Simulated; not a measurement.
# Te: stress in a strained cell, part 2 of 2

Aim: deform Te (equal xx and yy strain of +1 %) and compute stress, forces and field gradients with LAPW, PAW and all-electron datasets made for the crystal.

DFT LDA; a database cell (COD). «Crystal datasets» are all-electron PAW datasets made for this crystal. Earlier steps stand in the parts before.

**5. Datasets made for this crystal**

Contents of input.yaml:

```yaml
crystal:
  lattice:
    - [4.276441, -2.394912, 0.0]
    - [4.276441, 2.394912, 0.0]
    - [-0.1317545, 0.0, 3.95735]
  atoms:
    - { symbol: Te, position: [0.676, 0.676, 0.675] }
    - { symbol: Te, position: [0.324, 0.324, 0.325] }
    - { symbol: Te, position: [0.0, 0.0, 0.0] }
kpoints:
  mp_grid: { grid: [8, 8, 8] }
scf:
  occupations: { method: fermi_dirac, width: 0.05 }
hamiltonian:
  xc: lda
  pseudopotentials: { kind: all_electron, datasets: crystal }
output:
  forces: true
  stress: true
  eigenvalues: true
  efg: { contact_densities: true }
```

The run is started by

```
$ dft run input.yaml --threads 1 --pin off --max-ram 6144MiB --backend cpu --events-out ev --progress --plain --runs-dir out
```

Output:

```text
hamiltonian.pseudopotentials.datasets: crystal makes datasets for this crystal and solves the spheres of its atoms anew in each pass: cutoff 160.0 eV, the density's 800.0 eV; for an error of 0.50 meV an atom under PBE, 1.5 meV for the cell; an energy difference from a run of another recipe may be off by several times the error for the cell, under r2SCAN by more, where some 0.1 meV an atom stays at smaller errors; Te in spheres of 1.376 Å, 6 of its electrons in bands, 10 on its site; only band paths and densities of states list, in semicore columns, the levels of the semicore shells that are solved separately: 4d of Te
Te: output.efg is read without spin–orbit coupling, which moves field gradients at and beside such atoms by some per cent and up to a factor of two; PAW files take it under magnetization.noncollinear and magnetization.spin_orbit
Engine: dft
Pseudopotentials: kind: all_electron
Pseudopotential: Te, paw, valence charge 16, recommended cutoff 160 eV (normal), Koelling and Harmon's equation, gaussian nucleus
Functional definition: SPW92
  exchange = slater_x
  correlation = pw_c
Crystal: 3 atoms, lattice volume = 81.060 Å³
Basis set: ecut = 160 eV, 369 PW (Γ)
Bands: 13, of which v1, the nominal top of the filled ones, is band 9 counted from 1 (8 counted from 0)
Symmetry: 4 space group operations
Space group: C2/m (ITA 12), of the structure as read, at distance tolerance 4.3e-5 Å
k-points: 150 of 512
Non-local potential: Te, projectors of the file, l = 0: 1, l = 1: 1
PAW form: soft (Blöchl's): semilocal exchange-correlation on the pseudo side does not see the compensation charge
PAW one-centre angular grid: Te, 110 points (default); XC on its mesh's 1857 points in the sphere
Initial density: superposition of atomic densities (neutral atoms: chi_scale 0, normalization atom)
Initial wavefunctions: pseudopotential atomic-orbital guess
Functional: x = slater, c = lda
iter 1 solved again at ethr=3.67e-4 eV; its pass at ethr=1.00e-1 eV (dr2=6.60e-2 eV) is discarded
SCF iter   1: F=—  HF=-554195.095615 eV  |F-HF|=—  |Δ(HF+E_count)|=         —  Δρ=1.02e-2  dr2=5.17e-2  ethr=3.67e-4  ⟨swp⟩=7.1  Hψ=14300  notcnv=2
preconditioner: auto → none  [metal: Δε(μ)=0.017 eV  Ē_g=8.416 eV  σ=0.050 eV  W_gap=0.08  n_scr=8 (ndim 8)  ℏωp=17.5 eV  f_vac=0.000  D(μ)=1.79/eV (n_scr^D=8)  sad-step TF]
SCF iter   2: F=—  HF=-554195.070628 eV  |F-HF|=—  |Δ(HF+E_count)|=   2.50e-2  Δρ=5.95e-3  dr2=1.76e-2  ethr=2.87e-4  ⟨swp⟩=2.3  Hψ=3855  notcnv=0  defer=30
iter 3 solved again at ethr=1.29e-6 eV; its pass at ethr=9.80e-5 eV (dr2=2.33e-4 eV) is discarded
SCF iter   3: F=—  HF=-554195.059614 eV  |F-HF|=—  |Δ(HF+E_count)|=   1.10e-2  Δρ=5.64e-4  dr2=2.22e-4  ethr=1.29e-6  ⟨swp⟩=2.6  Hψ=9278  notcnv=0  defer=15
SCF iter   4: F=—  HF=-554195.059538 eV  |F-HF|=—  |Δ(HF+E_count)|=   7.53e-5  Δρ=2.91e-4  dr2=1.69e-4  ethr=1.23e-6  ⟨swp⟩=3.1  Hψ=4315  notcnv=0  defer=8
SCF iter   5: F=—  HF=-554195.059564 eV  |F-HF|=—  |Δ(HF+E_count)|=   2.63e-5  Δρ=3.49e-4  dr2=2.95e-4  ethr=9.37e-7  ⟨swp⟩=3.0  Hψ=4614  notcnv=0  defer=4
SCF iter   6: F=—  HF=-554195.059485 eV  |F-HF|=—  |Δ(HF+E_count)|=   7.97e-5  Δρ=1.92e-5  dr2=2.39e-7  ethr=9.37e-7  ⟨swp⟩=3.0  Hψ=3879  notcnv=0  defer=3
SCF iter   7: F=—  HF=-554195.059485 eV  |F-HF|=—  |Δ(HF+E_count)|=   1.63e-7  Δρ=9.91e-6  dr2=1.31e-7  ethr=1.33e-9  ⟨swp⟩=4.0  Hψ=5251  notcnv=0  defer=1
SCF iter   8: F=-554195.059485 eV  HF=-554195.059485 eV  |F-HF|=7.33e-9  |Δ(HF+E_count)|=   4.85e-8  Δρ=2.84e-6  dr2=8.99e-9  ethr=7.27e-10  ⟨swp⟩=3.0  Hψ=3851  notcnv=0  defer=2
SCF 1 converged in 8 iterations: F = -554195.059489 eV  dr2 = 8.99e-9
  Residual-converged pass: ⟨swp⟩=3.1  Hψ=4396  notcnv=0  max |occ|·‖R‖ = 6.4e-6 eV (tolerance 6.5e-6 eV)  dr2=9.14e-9  dr2_onsite=7.40e-9  max |Δocc| = 3.4e-9
SCF converged after 8 iterations
Free energy (F): -554195.059489 eV
Harris-Foulkes:  -554195.059489 eV  (|F-HF|=7.33e-9)
Internal energy: -554195.045123 eV  (E = F + TS)
E sigma→0 (E₀):  -554195.052306 eV
Entropy (-TS):   -0.014366 eV (-4.789 meV/atom)
Past the cutoff: the bands carry plane waves up to 1.75 times it, of which those up to 1.5 times it add -0.000192 eV an atom, each by itself; the spheres take 0.000078 eV an atom off the energy for waves past 1.75 times it
By the cutoff:   a pressure is off by up to 0.005 GPa (1.2 times the spheres' own share and the shells' term, over an atom's volume, and 0.004 GPa: a bound that held against runs at twice the plane waves)
Past the cutoffs: a stress includes 0.0020 GPa for waves and charges beyond them, in addition to the slope of what the spheres take
In the spheres:  the bands' charges fall short by 6.9e-7 e at most (sound up to 1e-3), those of shells solved beside the bands by 3.3e-7 e (sound up to 5e-4)
Fermi energy:    14.430342 eV
--- Per-component energies (eV) ---
  The terms above E_closure are by the made datasets' own strengths, without shells solved beside the bands.
--- Forces (eV/Å), atoms counted from 1 ---
  atom   1  Te    -0.34401527     0.00000000    -0.18269520
  atom   2  Te     0.34401527     0.00000000     0.18269520
  atom   3  Te     0.00000000     0.00000000     0.00000000
  max |Σ_I F_I| component: 5.55e-17 eV/Å
--- Stress (GPa, compression-positive) ---
        1.814056       0.000000       1.015719
        0.000000       1.998685       0.000000
        1.015719       0.000000       4.782543
  P = ⅓ Tr σ = 2.8651 GPa (28.651 kbar)
  It holds what live shells' own plane waves past their cutoff add
--- PAW observables at the nuclei: V_zz in 10²¹ V/m², potentials from the cell's mean, atoms counted from 1 ---
  atom   1  Te V_zz =   -29.048608   η = 0.1930   by run symmetry: allowed
            electrostatic potential = -8646.632627 V   contact ρ = 1462818.484415 e/Å³
  atom   2  Te V_zz =   -29.048608   η = 0.1930   by run symmetry: allowed
            electrostatic potential = -8646.632627 V   contact ρ = 1462818.484415 e/Å³
  atom   3  Te V_zz =   -32.754654   η = 0.6250   by run symmetry: allowed
            electrostatic potential = -8646.599884 V   contact ρ = 1462820.904459 e/Å³
--- Band table (eV; the first three rows and the last of 150) ---
  k-point 0: bands = ["-0.2149", "4.7592", "4.7983", "9.8531", "10.1117", "10.6220", "10.6412", "12.3982", "12.6970", "15.9633", "17.3265", "17.6511", "20.2426"]
  k-point 1: bands = ["-0.0897", "4.1843", "5.2611", "9.9104", "10.2004", "10.7682", "10.7701", "11.5936", "13.4042", "15.3212", "16.6563", "16.9875", "19.4574"]
  k-point 2: bands = ["0.2799", "3.4274", "5.6792", "10.0582", "10.4245", "11.0253", "11.1658", "11.2746", "13.4218", "14.0289", "15.3367", "15.6726", "18.6491"]
  k-point 149: bands = ["2.4536", "2.9266", "3.2478", "7.7381", "10.5733", "10.5929", "10.6006", "10.7659", "15.8588", "16.0065", "16.5250", "16.9874", "21.3055"]
  guard bands above this table: 0 of the run's 13 bands, where the rule asks 2: the bands that hold charge and the lowest empty level above them stay in the table. A level can be missing at the table's top as with no guard band: raise scf.n_extra_bands
```

Wall time 12 s (1 thread of Arm Neoverse V2, shared host); peak memory 0.48 GiB.

Result: pressure 2.87 GPa; no gap; largest force 0.390 eV/Å; Vzz Te1 -29.05 (η = 0.19), Te3 -32.8 (η = 0.62) (10²¹ V/m²).

**6. Side by side**

Stress (GPa, compression positive):

```csv
method,xx,yy,zz,yz,xz,xy
LAPW,1.82,2.00,4.79,0.00,1.02,0.00
PAW,1.78,1.97,4.77,0.00,1.02,0.00
crystal datasets,1.81,2.00,4.78,0.00,1.02,0.00
```

Forces (eV/Å):

```csv
atom,LAPW x,LAPW y,LAPW z,PAW x,PAW y,PAW z,crystal datasets x,crystal datasets y,crystal datasets z
Te1,-0.344,0.000,-0.183,-0.344,0.000,-0.183,-0.344,0.000,-0.183
Te2,0.344,0.000,0.183,0.344,0.000,0.183,0.344,0.000,0.183
Te3,0.000,0.000,0.000,0.000,0.000,0.000,0.000,0.000,0.000
```

| method | pressure (GPa) | largest force (eV/Å) | Vzz Te1 (10²¹ V/m²) | Vzz Te3 (10²¹ V/m²) | SCF cycles, all passes |
| --- | --- | --- | --- | --- | --- |
| LAPW | 2.87 | 0.389 | – | – | 9 |
| PAW | 2.84 | 0.389 | -28.99 | -32.69 | 8 |
| crystal datasets | 2.87 | 0.390 | -29.05 | -32.75 | 8 |

**7. Outcome**

What follows sums up all 2 parts.

```
                                 quantity                                           value
                                 pressure  LAPW 2.87, PAW 2.84, crystal datasets 2.87 GPa
largest shear or deviatoric stress (LAPW)                                        1.92 GPa
```

The largest part of the stress beyond the pressure is 1.92 GPa in size, in the zz component; the atoms are carried along and not relaxed. No run of the undeformed cell stands beside it, so the pressure holds what the given cell had before the change. PAW: stress within 0.04 GPa of LAPW, forces within 1 meV/Å. Crystal datasets: stress within 0.01 GPa of LAPW, forces within 1 meV/Å. Spin-orbit coupling is left out, though the cell holds Te; in elements this heavy it can shift bands and gaps by tenths of an eV.
